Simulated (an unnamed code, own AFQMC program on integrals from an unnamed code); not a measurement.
# The selenium atom (quintet): quantum Monte Carlo beside coupled cluster, cc-pVDZ

How near does AFQMC come to the top of the ladder for the selenium atom (quintet)?

Program: unnamed code, Gaussian basis, and an in-house AFQMC program on its integrals; all values are calculated. Level of theory: cc-pVDZ, frozen cores. These are calculated values, not measurements.

Plan: PBE (unrestricted); r2SCAN (unrestricted); PBE0 (unrestricted); B3LYP (unrestricted); wB97M-V (unrestricted); B2PLYP (unrestricted); CCSD(T) on UHF; Full CI; Full CI (septet); CCSDT(Q) on UHF; CCSDTQ on UHF; CCSD(T) on UHF; CCSD(T) on UHF; PBE (unrestricted); r2SCAN (unrestricted); PBE0 (unrestricted); B3LYP (unrestricted); wB97M-V (unrestricted); B2PLYP (unrestricted); Phaseless AFQMC, CISD trial on UHF; Phaseless AFQMC, CISD trial on UHF; Free-projection AFQMC, CISD trial on UHF.

4 further runs of the same task are left out: 4 that didn't finish.

**1. The atom**

A free atom, in its lowest state of this spin that the program finds. No spin-orbit coupling is included. The filled d shell of Se may be among the frozen orbitals whatever the setting's name suggests; the logs give the count.

1 atom, charge 0, spin multiplicity 5.

**2. PBE (unrestricted)**

The input, in.yaml:

```yaml
crystal:
  periodic: [false, false, false]
  atoms:
    - {symbol: Se, position_ang: [0.000000, 0.000000, 0.000000]}
basis:
  gaussian: {orbitals: cc-pVDZ}
magnetization: {spin_polarized: true, initial_magnetization: 4}
hamiltonian: {xc: {name: PBE}}
output: {orbitals: {seedname: orbitals}}
```

Command:

```sh
$ dft run in.yaml --threads 1 --pin off --events-out ev --progress --plain --max-ram 5632MiB --backend cpu
```

Output:

```text
Functional definition: PBE
  name "PBE"
  cite "Perdew, Burke & Ernzerhof, Phys. Rev. Lett. 77, 3865 (1996) doi:10.1103/PhysRevLett.77.3865"
  parent pbe
  parameter kappa = 0.804
  parameter beta = 0.06672455060314922
  exchange = pbe_x(kappa = kappa, mu = beta*pi^2/3)
  correlation = pbe_c(beta = beta)
193 factors; integrals over basis functions are off by at most 1.7e-5 eV
mean field evaluation 1: about -65323.8691 eV, gradient 1.0e0 eV
mean field evaluation 2: about -65323.8772 eV, gradient 1.9e-1 eV
mean field evaluation 4: about -65323.8759 eV, gradient 7.3e-2 eV
mean field evaluation 8: about -65323.8760 eV, gradient 2.3e-5 eV
mean field -65323.87596838 eV, -2400.6081637244 hartree, gradient 2.3e-5 eV, S^2 6.000249; 0 other end points of the search recorded, 0 dependent functions left out
reference -65323.87598661 eV, -2400.6081643945 hartree; 19, 15 occupied and 8, 12 virtual orbitals, 193 factors
Total energy: -65323.87598661 eV, -2400.6081643945 hartree
```

Run time: 0.24 s. Hardware: 1 thread of AMD EPYC 7R13 (Zen 3), shared host.

From the report: ⟨S²⟩ of the determinant 6.000 (pure quintet: 6.00).

**3. r2SCAN (unrestricted)**

in.yaml: that of step 2 with these lines changed.

```diff
@@ -7,3 +7,2 @@
 magnetization: {spin_polarized: true, initial_magnetization: 4}
-hamiltonian: {xc: {name: PBE}}
-output: {orbitals: {seedname: orbitals}}
+hamiltonian: {xc: {name: r2SCAN}}
```

Launched as before.

Output:

```text
Functional definition: r2SCAN
  name "r2SCAN"
  cite "Furness, Kaplan, Ning, Perdew & Sun, J. Phys. Chem. Lett. 11, 8208 (2020) doi:10.1021/acs.jpclett.0c02405"
  cite "Furness, Kaplan, Ning, Perdew & Sun, J. Phys. Chem. Lett. 11, 9248 (2020) doi:10.1021/acs.jpclett.0c03077"
  parent r2scan
  parameter k0 = 0.174
  parameter k1 = 0.065
  parameter a1 = 4.9479
  exchange = r2scan_x(k0 = k0, k1 = k1, a1 = a1)
  correlation = r2scan_c
193 factors; integrals over basis functions are off by at most 1.7e-5 eV
mean field evaluation 1: about -65332.8174 eV, gradient 1.3e0 eV
mean field evaluation 2: about -65332.8352 eV, gradient 3.6e-1 eV
mean field evaluation 4: about -65332.8338 eV, gradient 1.6e-1 eV
mean field evaluation 8: about -65332.8339 eV, gradient 5.0e-6 eV
mean field -65332.83391381 eV, -2400.9373621473 hartree, gradient 5.0e-6 eV, S^2 6.000432; 0 other end points of the search recorded, 0 dependent functions left out
reference -65332.83392006 eV, -2400.9373623770 hartree; 19, 15 occupied and 8, 12 virtual orbitals, 193 factors
Total energy: -65332.83392006 eV, -2400.9373623770 hartree
```

It took 0.6 s on 1 thread of AMD EPYC 7R13 (Zen 3), shared host.

From the report: ⟨S²⟩ of the determinant 6.000 (pure quintet: 6.00).

**4. PBE0 (unrestricted)**

in.yaml: that of step 3 with these lines changed.

```diff
@@ -7,2 +7,3 @@
 magnetization: {spin_polarized: true, initial_magnetization: 4}
-hamiltonian: {xc: {name: r2SCAN}}
+hamiltonian: {xc: {name: PBE0}}
+output: {orbitals: {seedname: orbitals}}
```

The command is unchanged.

Output:

```text
Functional definition: PBE0
  name "PBE0"
  cite "Adamo & Barone, J. Chem. Phys. 110, 6158 (1999) doi:10.1063/1.478522"
  cite "Perdew, Burke & Ernzerhof, Phys. Rev. Lett. 77, 3865 (1996) doi:10.1103/PhysRevLett.77.3865"
  parent pbe
  parameter a = 0.25
  parameter kappa = 0.804
  parameter beta = 0.06672455060314922
  exchange = (1 - a)*pbe_x(kappa = kappa, mu = beta*pi^2/3) + a*exact_x
  correlation = pbe_c(beta = beta)
193 factors; integrals over basis functions are off by at most 1.7e-5 eV
mean field evaluation 1: about -65325.8014 eV, gradient 1.2e0 eV
mean field evaluation 2: about -65325.8168 eV, gradient 2.7e-1 eV
mean field evaluation 4: about -65325.8198 eV, gradient 9.0e-2 eV
mean field evaluation 8: about -65325.8198 eV, gradient 8.3e-5 eV
mean field -65325.81980010 eV, -2400.6795982227 hartree, gradient 2.6e-6 eV, S^2 6.000290; 0 other end points of the search recorded, 0 dependent functions left out
reference -65325.81981377 eV, -2400.6795987250 hartree; 19, 15 occupied and 8, 12 virtual orbitals, 193 factors
Total energy: -65325.81981377 eV, -2400.6795987250 hartree
```

It took 0.3 s on 1 thread of AMD EPYC 7R13 (Zen 3), shared host.

From the report: ⟨S²⟩ of the determinant 6.000 (pure quintet: 6.00).

**5. B3LYP (unrestricted)**

in.yaml: that of step 4 with these lines changed.

```diff
@@ -7,3 +7,2 @@
 magnetization: {spin_polarized: true, initial_magnetization: 4}
-hamiltonian: {xc: {name: PBE0}}
-output: {orbitals: {seedname: orbitals}}
+hamiltonian: {xc: {name: B3LYP}}
```

Launched as before.

Output (excerpt; [...] marks lines left out):

```text
Functional definition: B3LYP
  name "B3LYP"
  cite "Stephens, Devlin, Chabalowski & Frisch, J. Phys. Chem. 98, 11623 (1994) doi:10.1021/j100096a001"
  cite "Becke, Phys. Rev. A 38, 3098 (1988) doi:10.1103/PhysRevA.38.3098"
  cite "Lee, Yang & Parr, Phys. Rev. B 37, 785 (1988) doi:10.1103/PhysRevB.37.785"
  cite "Vosko, Wilk & Nusair, Can. J. Phys. 58, 1200 (1980) doi:10.1139/p80-159"
[...]
193 factors; integrals over basis functions are off by at most 1.7e-5 eV
[...]
mean field -65334.37831359 eV, -2400.9941177922 hartree, gradient 4.1e-5 eV, S^2 6.000204; 0 other end points of the search recorded, 0 dependent functions left out
reference -65334.37843956 eV, -2400.9941224216 hartree; 19, 15 occupied and 8, 12 virtual orbitals, 193 factors
Total energy: -65334.37843956 eV, -2400.9941224216 hartree
```

Wall time 0.3 s (1 thread of AMD EPYC 7R13 (Zen 3), shared host).

From the report: ⟨S²⟩ of the determinant 6.000 (pure quintet: 6.00).

**6. wB97M-V (unrestricted)**

in.yaml: that of step 5 with these lines changed.

```diff
@@ -7,2 +7,3 @@
 magnetization: {spin_polarized: true, initial_magnetization: 4}
-hamiltonian: {xc: {name: B3LYP}}
+hamiltonian: {xc: {name: wB97M-V}}
+output: {orbitals: {seedname: orbitals}}
```

The command is unchanged.

Output (excerpt; [...] marks lines left out):

```text
Functional definition: wB97M-V
  name "wB97M-V"
  cite "Mardirossian & Head-Gordon, J. Chem. Phys. 144, 214110 (2016) doi:10.1063/1.4952647"
  cite "Becke, J. Chem. Phys. 107, 8554 (1997) doi:10.1063/1.475007"
  cite "Vydrov & Van Voorhis, J. Chem. Phys. 133, 244103 (2010) doi:10.1063/1.3521275"
  # Of w^i u^j: cxij and so on, Table III.
[...]
  gx(w, u) = 1 - cx + cx01*u + cx10*w
  gss(w, u) = css00 + css04*u^4 + css10*w + css20*w^2 + css43*w^4*u^3
  gos(w, u) = cos00 + cos10*w + (cos20 + cos21*u)*w^2 + (cos60 + cos61*u)*w^6
[...]
      + integral(e_c_pw_mod_opposite_spin*gos(b97_w_opposite, b97_u_opposite)) + vv10(b, c)
193 factors; integrals over basis functions are off by at most 1.7e-5 eV
51 factors; integrals over basis functions are off by at most 8.3e-6 eV
[...]
mean field -65330.01345926 eV, -2400.8337123544 hartree, gradient 7.4e-5 eV, S^2 6.000316; 0 other end points of the search recorded, 0 dependent functions left out
reference -65330.01347844 eV, -2400.8337130592 hartree; 19, 15 occupied and 8, 12 virtual orbitals, 193 factors
Total energy: -65330.01347844 eV, -2400.8337130592 hartree
```

It took 0.99 s on 1 thread of AMD EPYC 7R13 (Zen 3), shared host.

From the report: ⟨S²⟩ of the determinant 6.000 (pure quintet: 6.00).

**7. B2PLYP (unrestricted)**

The input, in.yaml:

```yaml
crystal:
  periodic: [false, false, false]
  atoms:
    - {symbol: Se, position_ang: [0.000000, 0.000000, 0.000000]}
basis:
  gaussian: {orbitals: cc-pVDZ}
magnetization: {spin_polarized: true, initial_magnetization: 4}
hamiltonian: {xc: {name: B2PLYP}}
correlation: {electrons: outside_noble_gas}
```

The command is unchanged.

Output (excerpt; [...] marks lines left out):

```text
Functional definition: B2PLYP
  name "B2PLYP"
  cite "Grimme, J. Chem. Phys. 124, 034108 (2006) doi:10.1063/1.2148954"
  cite "Becke, Phys. Rev. A 38, 3098 (1988) doi:10.1103/PhysRevA.38.3098"
  cite "Lee, Yang & Parr, Phys. Rev. B 37, 785 (1988) doi:10.1103/PhysRevB.37.785"
[...]
193 factors; integrals over basis functions are off by at most 1.7e-5 eV
[...]
mean field -65321.16347647 eV, -2400.5084814855 hartree, gradient 9.8e-7 eV, S^2 6.000304; 0 other end points of the search recorded, 0 dependent functions left out
14 core orbitals not correlated: weight in the atoms' cores, before any rotation towards them, 1.000 or more for the frozen orbitals, at most 0.000 for the correlated occupied ones
reference -65321.16355690 eV, -2400.5084844411 hartree; 5, 1 occupied and 8, 12 virtual orbitals, 193 factors
second order -2.69395871 eV of doubles, -0.00000000 eV of singles
Total energy: -65321.89092575 eV, -2400.5352147534 hartree
```

It took 0.3 s on 1 thread of AMD EPYC 7R13 (Zen 3), shared host.

From the report: ⟨S²⟩ of the determinant 6.000 (pure quintet: 6.00).

**8. CCSD(T) on UHF**

The input, in.yaml:

```yaml
crystal:
  periodic: [false, false, false]
  atoms:
    - {symbol: Se, position_ang: [0.000000, 0.000000, 0.000000]}
basis:
  gaussian: {orbitals: cc-pVDZ}
magnetization: {spin_polarized: true, initial_magnetization: 4}
correlation: {method: ccsd_t, electrons: outside_noble_gas, hamiltonian_folder: ham}
```

Command:

```sh
$ dft run in.yaml --threads 1 --pin off --events-out ev --progress --plain --max-ram 16896MiB --backend cuda --devices 0, --max-vram 18GiB
```

Output (excerpt; [...] marks lines left out):

```text
Functional definition: HF
  name "HF"
  cite "Fock, Z. Phys. 61, 126 (1930) doi:10.1007/BF01340294"
  parent pbe
[...]
193 factors; integrals over basis functions are off by at most 1.7e-5 eV
[...]
mean field -65288.05641904 eV, -2399.2918195657 hartree, gradient 3.2e-6 eV, S^2 6.000550; 3 other end points of the search recorded, 0 dependent functions left out
determinant -65288.05641904 eV, -2399.2918195657 hartree, with singles and doubles -65290.67011164 eV, -2399.3878709970 hartree
determinant -65285.57296111 eV, -2399.2005541702 hartree, with singles and doubles -65287.83374311 eV, -2399.2836363761 hartree
14 core orbitals not correlated: weight in the atoms' cores, before any rotation towards them, 1.000 or more for the frozen orbitals, at most 0.000 for the correlated occupied ones
reference -65288.05641904 eV, -2399.2918195657 hartree; 5, 1 occupied and 8, 12 virtual orbitals, 193 factors
second order -2.15753097 eV of doubles, -0.00000000 eV of singles
cycle   1  -2.61372961 eV  change   -3.7e-5 eV  update   8.7e-6
[...]
cycle   3  -2.61373895 eV  change    1.9e-7 eV  update   6.0e-7
perturbative correction -0.04087108 eV, -0.0015019847 hartree
Total energy: -65290.71102908 eV, -2399.3893746852 hartree
```

Run time: 4.7 s. Hardware: 1 × NVIDIA H100 80GB HBM3 with 1 thread of AMD EPYC 7R13 (Zen 3), shared host.

From the report: ⟨S²⟩ of the determinant 6.001 (pure quintet: 6.00); correlation -2.6546 eV; T1 0.001; largest double amplitude 0.08.

This run also writes the integrals to the folder ham.

**9. Full CI**

The input, in.yaml:

```yaml
hamiltonian:
  integrals:
    folder: ../ham
correlation: {method: fci}
```

Same command.

Output:

```text
Functional definition: HF
  name "HF"
  cite "Fock, Z. Phys. 61, 126 (1930) doi:10.1007/BF01340294"
  parent pbe
  exchange = exact_x
  correlation = 0
reference -65288.05641904 eV, -2399.2918195657 hartree; 5, 1 occupied and 8, 12 virtual orbitals, 193 factors
state -65290.72762865 eV, -2399.3899847084 hartree
Total energy: -65290.72762865 eV, -2399.3899847084 hartree
```

Run time: 1.7 s. Hardware: 1 × NVIDIA H100 80GB HBM3 with 1 thread of AMD EPYC 7R13 (Zen 3), shared host.

From the report: 2,112 determinants.

**10. Full CI (septet)**

The input, in.yaml:

```yaml
crystal:
  periodic: [false, false, false]
  atoms:
    - {symbol: Se, position_ang: [0.000000, 0.000000, 0.000000]}
basis:
  gaussian: {orbitals: cc-pVDZ}
magnetization: {spin_polarized: false, initial_magnetization: 6}
correlation: {method: fci, electrons: outside_noble_gas}
```

Launched as before.

Output (excerpt; [...] marks lines left out):

```text
Functional definition: HF
  name "HF"
  cite "Fock, Z. Phys. 61, 126 (1930) doi:10.1007/BF01340294"
  parent pbe
[...]
243 factors; integrals over basis functions are off by at most 4.8e-8 eV
[...]
a density is far from that of the atoms, so the factors are made again for it
255 factors; integrals over basis functions are off by at most 2.9e-8 eV
[...]
mean field -65265.36224927 eV, -2398.4578242092 hartree, gradient 6.8e-6 eV, S^2 12.000000; 15 other end points of the search recorded, 0 dependent functions left out
[...]
determinant -65265.36224927 eV, -2398.4578242092 hartree, with singles and doubles -65266.12709593 eV, -2398.4859318056 hartree
determinant -65264.71099053 eV, -2398.4338908919 hartree, with singles and doubles -65265.42960403 eV, -2398.4602994511 hartree
14 core orbitals not correlated: weight in the atoms' cores, before any rotation towards them, 1.000 or more for the frozen orbitals, at most 0.000 for the correlated occupied ones
reference -65265.36224927 eV, -2398.4578242092 hartree; 6, 0 occupied and 7, 13 virtual orbitals, 255 factors
state -65266.13172591 eV, -2398.4861019541 hartree
Total energy: -65266.13172591 eV, -2398.4861019541 hartree
```

Run time: 12 s. Hardware: 1 × NVIDIA H100 80GB HBM3 with 1 thread of AMD EPYC 7R13 (Zen 3), shared host.

From the report: 210 determinants, symmetry B2g.

**11. CCSDT(Q) on UHF**

The input, in.yaml:

```yaml
crystal:
  periodic: [false, false, false]
  atoms:
    - {symbol: Se, position_ang: [0.000000, 0.000000, 0.000000]}
basis:
  gaussian: {orbitals: cc-pVDZ}
magnetization: {spin_polarized: true, initial_magnetization: 4}
correlation: {method: ccsdt_q, electrons: outside_noble_gas}
```

Same command.

Output (excerpt; [...] marks lines left out):

```text
Functional definition: HF
  name "HF"
  cite "Fock, Z. Phys. 61, 126 (1930) doi:10.1007/BF01340294"
  parent pbe
[...]
243 factors; integrals over basis functions are off by at most 4.8e-8 eV
[...]
a density is far from that of the atoms, so the factors are made again for it
245 factors; integrals over basis functions are off by at most 4.8e-8 eV
[...]
mean field -65288.05647671 eV, -2399.2918216848 hartree, gradient 3.2e-6 eV, S^2 6.000550; 8 other end points of the search recorded, 0 dependent functions left out
determinant -65288.05647671 eV, -2399.2918216848 hartree, with singles and doubles -65290.67017649 eV, -2399.3878733804 hartree
determinant -65285.57318659 eV, -2399.2005624564 hartree, with singles and doubles -65287.83396776 eV, -2399.2836446321 hartree
determinant -65285.36783779 eV, -2399.1930160270 hartree, with singles and doubles -65287.11044940 eV, -2399.2570558227 hartree
determinant -65285.36645277 eV, -2399.1929651286 hartree, with singles and doubles -65287.11238619 eV, -2399.2571269982 hartree
14 core orbitals not correlated: weight in the atoms' cores, before any rotation towards them, 1.000 or more for the frozen orbitals, at most 0.000 for the correlated occupied ones
reference -65288.05647671 eV, -2399.2918216848 hartree; 5, 1 occupied and 8, 12 virtual orbitals, 245 factors
second order -2.15753640 eV of doubles, -0.00000000 eV of singles
cycle   1  -2.52842123 eV  change   -3.7e-1 eV  update   4.6e-2
[...]
cycle   9  -2.66343885 eV  change    6.1e-7 eV  update   8.9e-8
perturbative correction -0.00614998 eV, -0.0002260074 hartree
Total energy: -65290.72606554 eV, -2399.3899272648 hartree
```

Wall time 5.5 s (1 × NVIDIA H100 80GB HBM3 with 1 thread of AMD EPYC 7R13 (Zen 3), shared host).

From the report: ⟨S²⟩ of the determinant 6.001 (pure quintet: 6.00); correlation -2.6696 eV; T1 0.002; largest double amplitude 0.09.

**12. CCSDTQ on UHF**

in.yaml: that of step 11 with these lines changed.

```diff
@@ -7,2 +7,2 @@
 magnetization: {spin_polarized: true, initial_magnetization: 4}
-correlation: {method: ccsdt_q, electrons: outside_noble_gas}
+correlation: {method: ccsdtq, electrons: outside_noble_gas}
```

The command is unchanged.

Output (excerpt; [...] marks lines left out):

```text
Functional definition: HF
  name "HF"
  cite "Fock, Z. Phys. 61, 126 (1930) doi:10.1007/BF01340294"
  parent pbe
[...]
243 factors; integrals over basis functions are off by at most 4.8e-8 eV
[...]
a density is far from that of the atoms, so the factors are made again for it
245 factors; integrals over basis functions are off by at most 4.8e-8 eV
[...]
mean field -65288.05647671 eV, -2399.2918216848 hartree, gradient 3.2e-6 eV, S^2 6.000550; 8 other end points of the search recorded, 0 dependent functions left out
determinant -65288.05647671 eV, -2399.2918216848 hartree, with singles and doubles -65290.67017649 eV, -2399.3878733804 hartree
determinant -65285.57318659 eV, -2399.2005624564 hartree, with singles and doubles -65287.83396776 eV, -2399.2836446321 hartree
determinant -65285.36783779 eV, -2399.1930160270 hartree, with singles and doubles -65287.11044940 eV, -2399.2570558227 hartree
determinant -65285.36645277 eV, -2399.1929651286 hartree, with singles and doubles -65287.11238619 eV, -2399.2571269982 hartree
14 core orbitals not correlated: weight in the atoms' cores, before any rotation towards them, 1.000 or more for the frozen orbitals, at most 0.000 for the correlated occupied ones
reference -65288.05647671 eV, -2399.2918216848 hartree; 5, 1 occupied and 8, 12 virtual orbitals, 245 factors
second order -2.15753640 eV of doubles, -0.00000000 eV of singles
cycle   1  -2.52842172 eV  change   -3.7e-1 eV  update   4.6e-2
[...]
cycle   9  -2.67109324 eV  change    3.2e-7 eV  update   6.9e-8
Total energy: -65290.72756994 eV, -2399.3899825507 hartree
```

Run time: 7 s. Hardware: 1 × NVIDIA H100 80GB HBM3 with 1 thread of AMD EPYC 7R13 (Zen 3), shared host.

From the report: ⟨S²⟩ of the determinant 6.001 (pure quintet: 6.00); correlation -2.6711 eV; T1 0.002; largest double amplitude 0.09.

**13. CCSD(T) on UHF**

The input, in.yaml:

```yaml
crystal:
  periodic: [false, false, false]
  atoms:
    - {symbol: Se, position_ang: [0.000000, 0.000000, 0.000000]}
basis:
  gaussian: {orbitals: def2-TZVPP}
magnetization: {spin_polarized: true, initial_magnetization: 4}
correlation: {method: ccsd_t, electrons: outside_noble_gas}
```

The command is unchanged.

Output (excerpt; [...] marks lines left out):

```text
Functional definition: HF
  name "HF"
  cite "Fock, Z. Phys. 61, 126 (1930) doi:10.1007/BF01340294"
  parent pbe
[...]
322 factors; integrals over basis functions are off by at most 1.6e-4 eV
[...]
mean field -65292.56480398 eV, -2399.4574996564 hartree, gradient 5.6e-10 eV, S^2 6.000805; 19 other end points of the search recorded, 0 dependent functions left out
determinant -65292.56480398 eV, -2399.4574996564 hartree, with singles and doubles -65295.13750507 eV, -2399.5520446774 hartree
determinant -65292.56476594 eV, -2399.4574982585 hartree, with singles and doubles -65295.13903080 eV, -2399.5521007472 hartree
determinant -65292.27146549 eV, -2399.4467196657 hartree, with singles and doubles -65295.00476150 eV, -2399.5471664411 hartree
determinant -65292.56480398 eV, -2399.4574996564 hartree, with singles and doubles -65295.15064620 eV, -2399.5525276053 hartree
determinant -65292.56476594 eV, -2399.4574982585 hartree, with singles and doubles -65295.15064095 eV, -2399.5525274120 hartree
determinant -65292.27146549 eV, -2399.4467196657 hartree, with singles and doubles -65295.01553014 eV, -2399.5475621814 hartree
14 core orbitals not correlated: weight in the atoms' cores, before any rotation towards them, 1.000 or more for the frozen orbitals, at most 0.000 for the correlated occupied ones
reference -65292.56480398 eV, -2399.4574996564 hartree; 5, 1 occupied and 29, 33 virtual orbitals, 322 factors
second order -2.14927590 eV of doubles, -0.00000000 eV of singles
cycle   1  -2.58584241 eV  change   -1.9e-7 eV  update   8.6e-7
perturbative correction -0.06807017 eV, -0.0025015325 hartree
Total energy: -65295.21871656 eV, -2399.5550291448 hartree
```

Run time: 9.5 s. Hardware: 1 × NVIDIA H100 80GB HBM3 with 1 thread of AMD EPYC 7R13 (Zen 3), shared host.

From the report: ⟨S²⟩ of the determinant 6.001 (pure quintet: 6.00); correlation -2.6539 eV; T1 0.005; largest double amplitude 0.05.

(Part 1 of 2 ends here.)
